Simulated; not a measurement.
# Ti2GeC: further runs on the relaxed cell, part 2 of 4

The task, for Ti2GeC: relax it again with other functionals.

DFT PBE, scalar-relativistic, plane waves, PAW. The steps go on from the part before. Steps at another level of theory say so in their titles or inputs.

## 3. The cell under PBE+D3(BJ)

input.yaml reads:

```yaml
crystal:
  lattice:
    - [3.0887516055, 0.0, 0.0]
    - [-1.5443758028, 2.6749373564, 0.0]
    - [0.0, 0.0, 13.0160594767]
  atoms:
    - { symbol: Ti, position: [0.6666666667, 0.3333333333, 0.5887272087] }
    - { symbol: Ti, position: [0.3333333333, 0.6666666667, 0.4112727913] }
    - { symbol: Ti, position: [0.3333333333, 0.6666666667, 0.0887272087] }
    - { symbol: Ti, position: [0.6666666667, 0.3333333333, 0.9112727913] }
    - { symbol: Ge, position: [0.6666666667, 0.3333333333, 0.25] }
    - { symbol: Ge, position: [0.3333333333, 0.6666666667, 0.75] }
    - { symbol: C, position: [0.0, 0.0, 0.5] }
    - { symbol: C, position: [0.0, 0.0, 0.0] }
basis:
  ecutwfc: 420
kpoints:
  mp_grid: { grid: [15, 15, 4] }
hamiltonian:
  xc: pbe
  dispersion: d3bj
scf:
  occupations: { method: gaussian, width: 0.1 }
output:
  forces: true
  stress: true
  eigenvalues: true
relax:
  adjacent_minimum: "off"
  f_tol: 0.005
  max_steps: 50
  cell: { stress_tol: 0.05 }
```

The run is started by

```
$ dft run input.yaml --threads 2 --pin off --max-ram 5120MiB --backend cpu --events-out ev --progress --plain --runs-dir out
```

The log of the run:

```text
Warning: RAYON_NUM_THREADS=2 ignored (pool sized by the plan → 2); use --threads N
Engine: dft, x86_64-unknown-linux-gnu
Pseudopotentials: kind: paw
Pseudopotential: Ti, paw, valence charge 12, recommended cutoff 420 eV (normal), Ti.paw
Pseudopotential: Ge, paw, valence charge 14, recommended cutoff 420 eV (normal), Ge.paw
Pseudopotential: C, paw, valence charge 4, recommended cutoff 420 eV (normal), C.paw
Functional definition: PBE
  parameter kappa = 0.804
  parameter beta = 0.06672455060314922
  exchange = pbe_x(kappa = kappa, mu = beta*pi^2/3)
  correlation = pbe_c(beta = beta)
Crystal: 8 atoms, lattice volume = 107.542 Å³
Basis set: ecut = 420 eV, 2083 PW (Γ), exchange–correlation on 48×48×180 points (8 copies of the dense FFT grid, shifted against one another)
Bands: 51, of which v1, the nominal top of the filled ones, is band 42 counted from 1 (41 counted from 0)
Symmetry: 24 space group operations
Space group: P63/mmc (ITA 194), of the structure as read, at distance tolerance 4.8e-5 Å
k-points: 81 of 900
Non-local potential: Ti, projectors of the file, l = 0: 3, l = 1: 2, l = 2: 3, l = 3: 1
Non-local potential: Ge, projectors of the file, l = 0: 2, l = 1: 2, l = 2: 3, l = 3: 1
Non-local potential: C, projectors of the file, l = 0: 2, l = 1: 2, l = 2: 1
PAW form: soft (Blöchl's): semilocal exchange-correlation on the pseudo side does not see the compensation charge
PAW one-centre angular grid: Ti, 590 points (default); XC on 64 Gauss nodes
PAW one-centre angular grid: Ge, 590 points (default); XC on 64 Gauss nodes
PAW one-centre angular grid: C, 110 points (default); XC on 64 Gauss nodes
Initial density: superposition of atomic densities (neutral atoms: chi_scale 0, normalization atom), corrected by the library's trained network
Initial wavefunctions: pseudopotential atomic-orbital guess
Functional: x = pbe(κ = 0.804, μ = 0.2195149727645171), c = pbe(β = 0.06672455060314922)
SCF iter   1: F=—  HF=-19100.882430 eV  |F-HF|=—  |Δ(HF+E_count)|=         —  Δρ=3.03e-3  dr2=2.65e-2  ethr=1.77e-3  ⟨swp⟩=5.1  Hψ=15631  notcnv=0
preconditioner: auto → Kerker (q_TF=auto, 2.618 Å⁻¹)  [metal: Δε(μ)=0.005 eV  Ē_g=13.698 eV  σ=0.100 eV  W_gap=0.03  n_scr=40 (ndim 8)  ℏωp=25.8 eV  f_vac=0.000  D(μ)=4.22/eV (n_scr^D=40)]
SCF iter   2: F=—  HF=-19100.879931 eV  |F-HF|=—  |Δ(HF+E_count)|=   2.50e-3  Δρ=1.68e-3  dr2=1.08e-2  ethr=3.16e-5  ⟨swp⟩=1.1  Hψ=4789  notcnv=0
SCF iter   3: F=—  HF=-19100.878569 eV  |F-HF|=—  |Δ(HF+E_count)|=   1.36e-3  Δρ=3.46e-4  dr2=5.16e-4  ethr=1.29e-5  ⟨swp⟩=2.0  Hψ=4611  notcnv=0
SCF iter   4: F=—  HF=-19100.878480 eV  |F-HF|=—  |Δ(HF+E_count)|=   8.86e-5  Δρ=1.66e-4  dr2=4.10e-5  ethr=6.15e-7  ⟨swp⟩=2.0  Hψ=4992  notcnv=0
SCF iter   5: F=—  HF=-19100.878444 eV  |F-HF|=—  |Δ(HF+E_count)|=   3.67e-5  Δρ=5.56e-5  dr2=3.06e-6  ethr=4.88e-8  ⟨swp⟩=2.0  Hψ=6006  notcnv=0
SCF iter   6: F=—  HF=-19100.878443 eV  |F-HF|=—  |Δ(HF+E_count)|=   2.60e-7  Δρ=2.29e-5  dr2=4.47e-7  ethr=3.64e-9  ⟨swp⟩=2.0  Hψ=6000  notcnv=0
SCF iter   7: F=-19100.878443 eV  HF=-19100.878443 eV  |F-HF|=2.05e-8  |Δ(HF+E_count)|=   1.89e-7  Δρ=7.06e-6  dr2=5.97e-8  ethr=1.19e-10  ⟨swp⟩=8.9  Hψ=16335  notcnv=0
SCF 1 converged in 7 iterations: F = -19100.878443 eV  dr2 = 5.97e-8
relax step   1: F+E_penalty+E_count = -19100.87844311 eV  Δ(F+E_penalty+E_count) = +0.000e0 eV  max|allowed force component| = 6.513e-4 eV/Å  Δτ_max = 0.0000 Å  P = -5.805 GPa  Ω = 107.542 Å³  (7 SCF iters, dr2 threshold 1.00e-7 eV, accepted)
Crystal: 8 atoms, lattice volume = 102.020 Å³
Basis set: ecut = 420 eV, 1987 PW (Γ), exchange–correlation on 48×48×180 points (8 copies of the dense FFT grid, shifted against one another)
Initial density: handed on by an earlier stage of this run
Initial wavefunctions: those handed on with the density
iter 1 solved again at ethr=3.23e-5 eV; its pass at ethr=3.10e-3 eV (dr2=2.72e-2 eV) is discarded
SCF iter   1: F=—  HF=-19100.939669 eV  |F-HF|=—  |Δ(HF+E_count)|=         —  Δρ=5.04e-3  dr2=2.75e-2  ethr=3.23e-5  ⟨swp⟩=1.0  Hψ=21372  notcnv=0
preconditioner: auto → Kerker (q_TF=auto, 2.641 Å⁻¹)  [metal: Δε(μ)=0.019 eV  Ē_g=13.853 eV  σ=0.100 eV  W_gap=0.11  n_scr=40 (ndim 8)  ℏωp=26.5 eV  f_vac=0.000  D(μ)=3.82/eV (n_scr^D=40)]
SCF iter   2: F=—  HF=-19100.934481 eV  |F-HF|=—  |Δ(HF+E_count)|=   5.19e-3  Δρ=2.32e-3  dr2=6.35e-3  ethr=3.23e-5  ⟨swp⟩=2.0  Hψ=5128  notcnv=0
SCF iter   3: F=—  HF=-19100.933083 eV  |F-HF|=—  |Δ(HF+E_count)|=   1.40e-3  Δρ=7.71e-4  dr2=9.26e-4  ethr=7.56e-6  ⟨swp⟩=2.0  Hψ=5237  notcnv=0
SCF iter   4: F=—  HF=-19100.932816 eV  |F-HF|=—  |Δ(HF+E_count)|=   2.66e-4  Δρ=1.81e-4  dr2=3.46e-5  ethr=1.10e-6  ⟨swp⟩=2.0  Hψ=6189  notcnv=0
SCF iter   5: F=—  HF=-19100.932755 eV  |F-HF|=—  |Δ(HF+E_count)|=   6.16e-5  Δρ=8.26e-5  dr2=6.28e-6  ethr=4.12e-8  ⟨swp⟩=2.0  Hψ=6129  notcnv=0
SCF iter   6: F=—  HF=-19100.932752 eV  |F-HF|=—  |Δ(HF+E_count)|=   2.52e-6  Δρ=3.31e-5  dr2=1.12e-6  ethr=7.47e-9  ⟨swp⟩=2.0  Hψ=6213  notcnv=0
SCF iter   7: F=-19100.932752 eV  HF=-19100.932752 eV  |F-HF|=2.45e-8  |Δ(HF+E_count)|=   7.29e-8  Δρ=7.05e-6  dr2=5.85e-8  ethr=9.52e-10  ⟨swp⟩=5.9  Hψ=15194  notcnv=0
SCF 2 converged in 7 iterations: F = -19100.932752 eV  dr2 = 5.85e-8
relax step   2: F+E_penalty+E_count = -19100.93275194 eV  Δ(F+E_penalty+E_count) = -5.431e-2 eV  max|allowed force component| = 3.501e-1 eV/Å  Δτ_max = 0.0329 Å  P = +2.018 GPa  Ω = 102.020 Å³  energy of the carried Pulay correction = +4.062e-3 eV  (7 SCF iters, dr2 threshold 8.00e-7 eV, accepted)
Crystal: 8 atoms, lattice volume = 103.763 Å³
Basis set: ecut = 420 eV, 2023 PW (Γ), exchange–correlation on 48×48×180 points (8 copies of the dense FFT grid, shifted against one another)
iter 1 solved again at ethr=1.39e-5 eV; its pass at ethr=3.10e-3 eV (dr2=1.17e-2 eV) is discarded
SCF iter   1: F=—  HF=-19100.957083 eV  |F-HF|=—  |Δ(HF+E_count)|=         —  Δρ=2.26e-3  dr2=1.21e-2  ethr=1.39e-5  ⟨swp⟩=1.0  Hψ=18950  notcnv=0
preconditioner: auto → Kerker (q_TF=auto, 2.634 Å⁻¹)  [metal: Δε(μ)=0.005 eV  Ē_g=13.836 eV  σ=0.100 eV  W_gap=0.03  n_scr=40 (ndim 8)  ℏωp=26.3 eV  f_vac=0.000  D(μ)=4.08/eV (n_scr^D=40)]
SCF iter   2: F=—  HF=-19100.955754 eV  |F-HF|=—  |Δ(HF+E_count)|=   1.33e-3  Δρ=1.29e-3  dr2=5.08e-3  ethr=1.39e-5  ⟨swp⟩=1.1  Hψ=4140  notcnv=0
SCF iter   3: F=—  HF=-19100.954749 eV  |F-HF|=—  |Δ(HF+E_count)|=   1.00e-3  Δρ=2.54e-4  dr2=2.23e-4  ethr=6.05e-6  ⟨swp⟩=2.0  Hψ=5034  notcnv=0
SCF iter   4: F=—  HF=-19100.954630 eV  |F-HF|=—  |Δ(HF+E_count)|=   1.19e-4  Δρ=1.03e-4  dr2=1.03e-5  ethr=2.65e-7  ⟨swp⟩=2.0  Hψ=5326  notcnv=0
iter 5 did not close the SCF: its close was put off for the readings that it lacked (scf_convergence_deferred on its scf_iter line)
SCF iter   5: F=-19100.954629 eV  HF=-19100.954629 eV  |F-HF|=6.02e-7  |Δ(HF+E_count)|=   1.06e-6  Δρ=2.98e-5  dr2=6.28e-7  ethr=1.22e-8  ⟨swp⟩=2.0  Hψ=6314  notcnv=0
SCF iter   6: F=-19100.954629 eV  HF=-19100.954629 eV  |F-HF|=1.21e-7  |Δ(HF+E_count)|=   1.25e-7  Δρ=9.67e-6  dr2=9.68e-8  ethr=7.47e-10  ⟨swp⟩=3.1  Hψ=15302  notcnv=0
SCF 3 converged in 6 iterations: F = -19100.954629 eV  dr2 = 9.68e-8
relax step   3: F+E_penalty+E_count = -19100.95462890 eV  Δ(F+E_penalty+E_count) = -2.188e-2 eV  max|allowed force component| = 1.390e-2 eV/Å  Δτ_max = 0.0195 Å  P = -0.270 GPa  Ω = 103.763 Å³  energy of the carried Pulay correction = +2.752e-3 eV  (6 SCF iters, dr2 threshold 8.00e-7 eV, accepted)
Crystal: 8 atoms, lattice volume = 103.634 Å³
iter 1 solved again at ethr=2.61e-7 eV; its pass at ethr=3.10e-3 eV (dr2=2.19e-4 eV) is discarded
SCF iter   1: F=—  HF=-19100.955079 eV  |F-HF|=—  |Δ(HF+E_count)|=         —  Δρ=2.60e-4  dr2=2.17e-4  ethr=2.61e-7  ⟨swp⟩=2.0  Hψ=17920  notcnv=0
preconditioner: auto → Kerker (q_TF=auto, 2.634 Å⁻¹)  [metal: Δε(μ)=0.018 eV  Ē_g=13.848 eV  σ=0.100 eV  W_gap=0.10  n_scr=40 (ndim 8)  ℏωp=26.3 eV  f_vac=0.000  D(μ)=4.04/eV (n_scr^D=40)]
SCF iter   2: F=—  HF=-19100.954987 eV  |F-HF|=—  |Δ(HF+E_count)|=   9.27e-5  Δρ=1.19e-4  dr2=6.93e-5  ethr=2.58e-7  ⟨swp⟩=2.0  Hψ=4494  notcnv=0
SCF iter   3: F=—  HF=-19100.954975 eV  |F-HF|=—  |Δ(HF+E_count)|=   1.14e-5  Δρ=3.84e-5  dr2=8.40e-6  ethr=8.25e-8  ⟨swp⟩=2.0  Hψ=4781  notcnv=0
SCF iter   4: F=—  HF=-19100.954974 eV  |F-HF|=—  |Δ(HF+E_count)|=   1.55e-6  Δρ=1.30e-5  dr2=4.50e-7  ethr=1.00e-8  ⟨swp⟩=2.0  Hψ=6185  notcnv=0
iter 5 did not close the SCF: its close was put off for the readings that it lacked (scf_convergence_deferred on its scf_iter line)
SCF iter   5: F=-19100.954974 eV  HF=-19100.954974 eV  |F-HF|=3.98e-8  |Δ(HF+E_count)|=   1.44e-7  Δρ=6.79e-6  dr2=5.13e-8  ethr=5.36e-10  ⟨swp⟩=2.0  Hψ=6228  notcnv=0
SCF iter   6: F=-19100.954974 eV  HF=-19100.954974 eV  |F-HF|=2.71e-9  |Δ(HF+E_count)|=   1.30e-8  Δρ=2.39e-6  dr2=6.38e-9  ethr=6.11e-11  ⟨swp⟩=1.8  Hψ=11305  notcnv=0
SCF 4 converged in 6 iterations: F = -19100.954974 eV  dr2 = 6.38e-9
relax step   4: F+E_penalty+E_count = -19100.95497355 eV  Δ(F+E_penalty+E_count) = -3.446e-4 eV  max|allowed force component| = 6.192e-3 eV/Å  Δτ_max = 0.0002 Å  P = -0.055 GPa  Ω = 103.634 Å³  energy of the carried Pulay correction = +2.851e-3 eV  (6 SCF iters, dr2 threshold 3.44e-7 eV, accepted)
Crystal: 8 atoms, lattice volume = 103.608 Å³
iter 1 solved again at ethr=3.20e-8 eV; its pass at ethr=3.10e-3 eV (dr2=2.69e-5 eV) is discarded
SCF iter   1: F=—  HF=-19100.955073 eV  |F-HF|=—  |Δ(HF+E_count)|=         —  Δρ=7.83e-5  dr2=2.47e-5  ethr=3.20e-8  ⟨swp⟩=1.7  Hψ=14570  notcnv=0
preconditioner: auto → Kerker (q_TF=auto, 2.635 Å⁻¹)  [metal: Δε(μ)=0.017 eV  Ē_g=13.851 eV  σ=0.100 eV  W_gap=0.09  n_scr=40 (ndim 8)  ℏωp=26.3 eV  f_vac=0.000  D(μ)=4.04/eV (n_scr^D=40)]
SCF iter   2: F=—  HF=-19100.955005 eV  |F-HF|=—  |Δ(HF+E_count)|=   6.84e-5  Δρ=3.65e-5  dr2=8.75e-6  ethr=2.94e-8  ⟨swp⟩=1.8  Hψ=4282  notcnv=0
SCF iter   3: F=—  HF=-19100.955002 eV  |F-HF|=—  |Δ(HF+E_count)|=   2.96e-6  Δρ=1.04e-5  dr2=7.08e-7  ethr=1.04e-8  ⟨swp⟩=2.0  Hψ=4936  notcnv=0
SCF iter   4: F=—  HF=-19100.955000 eV  |F-HF|=—  |Δ(HF+E_count)|=   1.77e-6  Δρ=3.59e-6  dr2=2.63e-8  ethr=8.43e-10  ⟨swp⟩=2.0  Hψ=5121  notcnv=0
iter 5 did not close the SCF: its close was put off for the readings that it lacked (scf_convergence_deferred on its scf_iter line)
SCF iter   5: F=-19100.955000 eV  HF=-19100.955000 eV  |F-HF|=3.05e-9  |Δ(HF+E_count)|=   9.51e-9  Δρ=1.58e-6  dr2=2.73e-9  ethr=3.13e-11  ⟨swp⟩=2.0  Hψ=6231  notcnv=0
SCF iter   6: F=-19100.955000 eV  HF=-19100.955000 eV  |F-HF|=3.27e-10  |Δ(HF+E_count)|=   1.18e-9  Δρ=6.55e-7  dr2=5.28e-10  ethr=3.25e-12  ⟨swp⟩=2.0  Hψ=12889  notcnv=0
SCF 5 converged in 6 iterations: F = -19100.955000 eV  dr2 = 5.28e-10
relax step   5: F+E_penalty+E_count = -19100.95500032 eV  Δ(F+E_penalty+E_count) = -2.678e-5 eV  max|allowed force component| = 4.748e-4 eV/Å  Δτ_max = 0.0002 Å  P = -0.001 GPa  Ω = 103.608 Å³  energy of the carried Pulay correction = +2.871e-3 eV  (6 SCF iters, dr2 threshold 8.24e-9 eV, accepted)
Initial wavefunctions: pseudopotential atomic-orbital guess (no wavefunctions were taken with the density)
iter 1 solved again at ethr=1.14e-8 eV; its pass at ethr=3.10e-3 eV (dr2=9.58e-6 eV) is discarded
SCF iter   1: F=—  HF=-19100.952445 eV  |F-HF|=—  |Δ(HF+E_count)|=         —  Δρ=9.34e-5  dr2=1.60e-6  ethr=1.14e-8  ⟨swp⟩=3.4  Hψ=25246  notcnv=0
preconditioner: auto → Kerker (q_TF=auto, 2.635 Å⁻¹)  [metal: Δε(μ)=0.016 eV  Ē_g=13.852 eV  σ=0.100 eV  W_gap=0.09  n_scr=40 (ndim 8)  ℏωp=26.3 eV  f_vac=0.000  D(μ)=4.04/eV (n_scr^D=40)]
SCF iter   2: F=—  HF=-19100.952381 eV  |F-HF|=—  |Δ(HF+E_count)|=   6.45e-5  Δρ=5.07e-5  dr2=4.18e-7  ethr=1.90e-9  ⟨swp⟩=2.0  Hψ=6192  notcnv=0
SCF iter   3: F=—  HF=-19100.952382 eV  |F-HF|=—  |Δ(HF+E_count)|=   7.46e-7  Δρ=1.43e-5  dr2=3.72e-8  ethr=4.97e-10  ⟨swp⟩=2.1  Hψ=5233  notcnv=0
SCF iter   4: F=—  HF=-19100.952382 eV  |F-HF|=—  |Δ(HF+E_count)|=   4.99e-8  Δρ=1.93e-6  dr2=3.63e-9  ethr=4.43e-11  ⟨swp⟩=2.0  Hψ=6232  notcnv=0
SCF iter   5: F=—  HF=-19100.952382 eV  |F-HF|=—  |Δ(HF+E_count)|=  8.51e-10  Δρ=6.22e-7  dr2=4.49e-10  ethr=4.33e-12  ⟨swp⟩=2.0  Hψ=6164  notcnv=0
SCF iter   6: F=-19100.952382 eV  HF=-19100.952382 eV  |F-HF|=3.64e-12  |Δ(HF+E_count)|=  1.13e-10  Δρ=7.89e-8  dr2=8.66e-12  ethr=1.00e-12  ⟨swp⟩=4.7  Hψ=13303  notcnv=0
SCF 6 converged in 6 iterations: F = -19100.952382 eV  dr2 = 8.66e-12
relax step   6: F+E_penalty+E_count = -19100.95238169 eV  Δ(F+E_penalty+E_count) = +2.619e-3 eV  max|allowed force component| = 3.192e-4 eV/Å  Δτ_max = 0.0000 Å  P = -0.019 GPa  Ω = 103.608 Å³  stress off target by 1.98e-2 GPa  SCF on the basis re-selected at this cell (its energy is not comparable with the rows above)  (6 SCF iters)
basis re-selected at this cell: Δ(F+E_penalty+E_count) = +2.619e-3 eV, ΔP = -0.018 GPa vs the last step (what re-selecting the basis moved, of the pressure what is left beyond the Pulay correction that the steps carried, after the strain that the cell walked since its last selection, with what the two solves' SCF thresholds leave and, on support functions, any second-order correction that the steps lacked; it is no measure of the basis error at this ecutwfc). This SCF's stress stands 1.98e-2 GPa from its target on what of the cell is left free (relax.cell.stress_tol is 5.00e-2 GPa) and its largest allowed force component is 3.19e-4 eV/Å (relax.f_tol is 5.00e-3 eV/Å): within both
SCF converged after 6 iterations
Free energy (F): -19100.952382 eV
Harris-Foulkes:  -19100.952382 eV  (|F-HF|=3.64e-12)
Internal energy: -19100.932200 eV  (E = F + TS)
E sigma→0 (E₀):  -19100.942291 eV
Entropy (-TS):   -0.020181 eV (-2.523 meV/atom)
Fermi energy:    14.618658 eV
--- Per-component energies (eV) ---
  E_band       = -649.311990
  E_kinetic    = 1504.044392
  E_local      = -7140.422483  (includes V_loc(G=0)·N_el)
  E_nonlocal   = 915.993764
  E_hartree    = 3068.386887
  E_xc         = -646.457921
  E_vxc        = -748.822237  (∫ρ·V_xc dr)
  E_paw        = -8425.056725  (= ΣΔE_a)
  E_vpaw       = -1316.880471  (= ΣTr[D̂ρ^β])
  E_aug_tail   = 0.001172  (compensation charges beyond the density's cutoff)
  E_ewald      = -8373.504651
  E_disp       = -3.916636  (pairwise vdW)
  E_smearing   = -0.020181  (= −TS)
  E_closure    = -0.000000  (closes the sum)
  Σ components = -19100.952382   (vs F -19100.952382, Δ=0.00e0)
--- Forces (eV/Å), atoms counted from 1 ---
  atom   1  Ti     0.00000000    -0.00000000    -0.00031922
  atom   2  Ti    -0.00000000    -0.00000000     0.00031922
  atom   3  Ti    -0.00000000    -0.00000000    -0.00031922
  atom   4  Ti     0.00000000    -0.00000000     0.00031922
  atom   5  Ge     0.00000000     0.00000000     0.00000000
  atom   6  Ge    -0.00000000     0.00000000     0.00000000
  atom   7  C     -0.00000000     0.00000000    -0.00000000
  atom   8  C     -0.00000000    -0.00000000     0.00000000
  max |Σ_I F_I| component: 7.40e-17 eV/Å
--- Stress (GPa, compression-positive) ---
       -0.019035       0.000000       0.000000
        0.000000      -0.019035       0.000000
        0.000000       0.000000      -0.019768
  P = ⅓ Tr σ = -0.0193 GPa (-0.193 kbar)
--- Band table (eV; the first three rows and the last of 81) ---
  k-point 0: bands = ["-42.1359", "-42.1356", "-42.0668", "-42.0665", "-18.6696", "-18.6595", "-18.2888", "-18.2778", "-18.2163", "-18.2163", "-18.2161", "-18.2161", "-18.1694", "-18.1694", "-18.1692", "-18.1692", "-9.8395", "-9.8395", "-9.8395", "-9.8395", "-9.7126", "-9.7125", "-9.7078", "-9.7078", "-9.7078", "-9.7078", "2.3908", "3.1171", "3.2045", "4.2787", "8.5036", "9.7867", "11.2082", "12.0201", "12.0201", "12.0600", "12.0600", "12.7095", "14.5805", "15.0580", "15.1707", "15.1707", "15.2321", "15.2321", "15.9087", "15.9087", "16.1543", "16.1543", "16.8835", "16.8835", "16.9768"]
  k-point 1: bands = ["-42.1359", "-42.1357", "-42.0668", "-42.0665", "-18.6682", "-18.6610", "-18.2872", "-18.2794", "-18.2162", "-18.2162", "-18.2161", "-18.2161", "-18.1694", "-18.1694", "-18.1692", "-18.1692", "-9.8395", "-9.8395", "-9.8395", "-9.8395", "-9.7126", "-9.7125", "-9.7078", "-9.7078", "-9.7078", "-9.7078", "2.4428", "2.8392", "3.5273", "4.1685", "8.6515", "9.5146", "11.4997", "12.0258", "12.0258", "12.0541", "12.0541", "12.5091", "14.6778", "15.0064", "15.1800", "15.1800", "15.2233", "15.2233", "15.9409", "15.9409", "16.1139", "16.1139", "16.8987", "16.8987", "16.9643"]
  k-point 2: bands = ["-42.1358", "-42.1358", "-42.0666", "-42.0666", "-18.6646", "-18.6646", "-18.2833", "-18.2833", "-18.2162", "-18.2162", "-18.2162", "-18.2162", "-18.1693", "-18.1693", "-18.1693", "-18.1693", "-9.8395", "-9.8395", "-9.8395", "-9.8395", "-9.7125", "-9.7125", "-9.7078", "-9.7078", "-9.7078", "-9.7078", "2.5957", "2.5957", "3.8867", "3.8867", "9.0368", "9.0368", "12.0362", "12.0362", "12.0399", "12.0399", "12.0399", "12.0399", "14.8629", "14.8629", "15.2019", "15.2019", "15.2019", "15.2019", "16.0235", "16.0235", "16.0235", "16.0235", "16.9328", "16.9328", "16.9328"]
  k-point 80: bands = ["-42.0441", "-42.0441", "-42.0439", "-42.0439", "-18.5477", "-18.5477", "-18.5400", "-18.5400", "-18.5394", "-18.5394", "-18.3933", "-18.3933", "-18.3012", "-18.3012", "-18.2992", "-18.2992", "-9.8050", "-9.8050", "-9.8028", "-9.8028", "-9.7354", "-9.7354", "-9.7318", "-9.7318", "-9.6613", "-9.6613", "4.7306", "4.7306", "7.7944", "7.7944", "10.2907", "10.2907", "10.5841", "10.5841", "10.8739", "10.8739", "11.7701", "11.7701", "11.9309", "11.9309", "12.4757", "12.4757", "14.6498", "14.6498", "15.7363", "15.7363", "16.8325", "16.8325", "16.9800", "16.9800", "17.3128"]
--- Relaxed structure (5 steps of the walk, 5 accepted, 1 SCFs on fresh bases) ---
  F+E_penalty+E_count = -19100.95238169 eV   max|allowed force component| = 3.192e-4 eV/Å   (the final SCF, on the basis selected at the relaxed cell)
  cell:  # Å, volume = 103.6077 Å³
    - [3.049176456483825, 2.8497765050077935e-11, 6.254627250133114e-35]
    - [-1.5245882282665921, 2.6406642719221596, 2.2893524646498788e-35]
    - [0.0, 2.416069439410979e-34, 12.867558380140334]
  atoms:
    - { symbol: Ti, position: [0.6666666666666666, 0.3333333333333333, 0.5897349415285366] }
    - { symbol: Ti, position: [0.3333333333333333, 0.6666666666666667, 0.4102650584714634] }
    - { symbol: Ti, position: [0.3333333333333333, 0.6666666666666667, 0.08973494152853652] }
    - { symbol: Ti, position: [0.6666666666666666, 0.3333333333333333, 0.9102650584714636] }
    - { symbol: Ge, position: [0.6666666666666666, 0.3333333333333333, 0.25] }
    - { symbol: Ge, position: [0.3333333333333333, 0.6666666666666667, 0.75] }
    - { symbol: C, position: [1.696877967297368e-33, 9.496751959031997e-35, 0.5] }
    - { symbol: C, position: [1.8395241404643778e-33, 8.371766534096621e-35, 3.3318906522402816e-20] }
```

It took 85 s on 2 threads of Intel Xeon Platinum 8259CL at 2.50GHz (Skylake/Cascade Lake), shared host; peak memory 0.72 GiB.

Relaxation path:

| step | E - E(step 1) (eV/cell) | largest force component (eV/Å) | pressure (GPa) | volume (Å³) |
| --- | --- | --- | --- | --- |
| 1 | 0.0000 | 0.0007 | -5.81 | 107.54 |
| 2 | -0.0543 | 0.3501 | 2.02 | 102.02 |
| 3 | -0.0762 | 0.0139 | -0.27 | 103.76 |
| 4 | -0.0765 | 0.0062 | -0.06 | 103.63 |
| 5 | -0.0766 | 0.0005 | 0.00 | 103.61 |
| 6 | -0.0739 | 0.0003 | -0.02 | 103.61 |

Step 1 is the start. Step 6 repeats the geometry before it on a plane-wave basis chosen anew for that cell, so its energy need not be comparable with the rows above.

|  | before | after | change |
| --- | --- | --- | --- |
| a (Å) | 3.089 | 3.049 | -1.3 % |
| b (Å) | 3.089 | 3.049 | -1.3 % |
| c (Å) | 13.016 | 12.868 | -1.1 % |
| volume (Å³/atom) | 13.44 | 12.95 | -3.7 % |
| shortest distance (Å) | 2.125 | 2.105 | -0.9 % |
| space group (0.01 Å) | P6_3/mmc | P6_3/mmc | same |

The run keeps the 24 symmetry operations of the start, so it could not have lowered the symmetry.

(Part 2 of 4 ends here.)
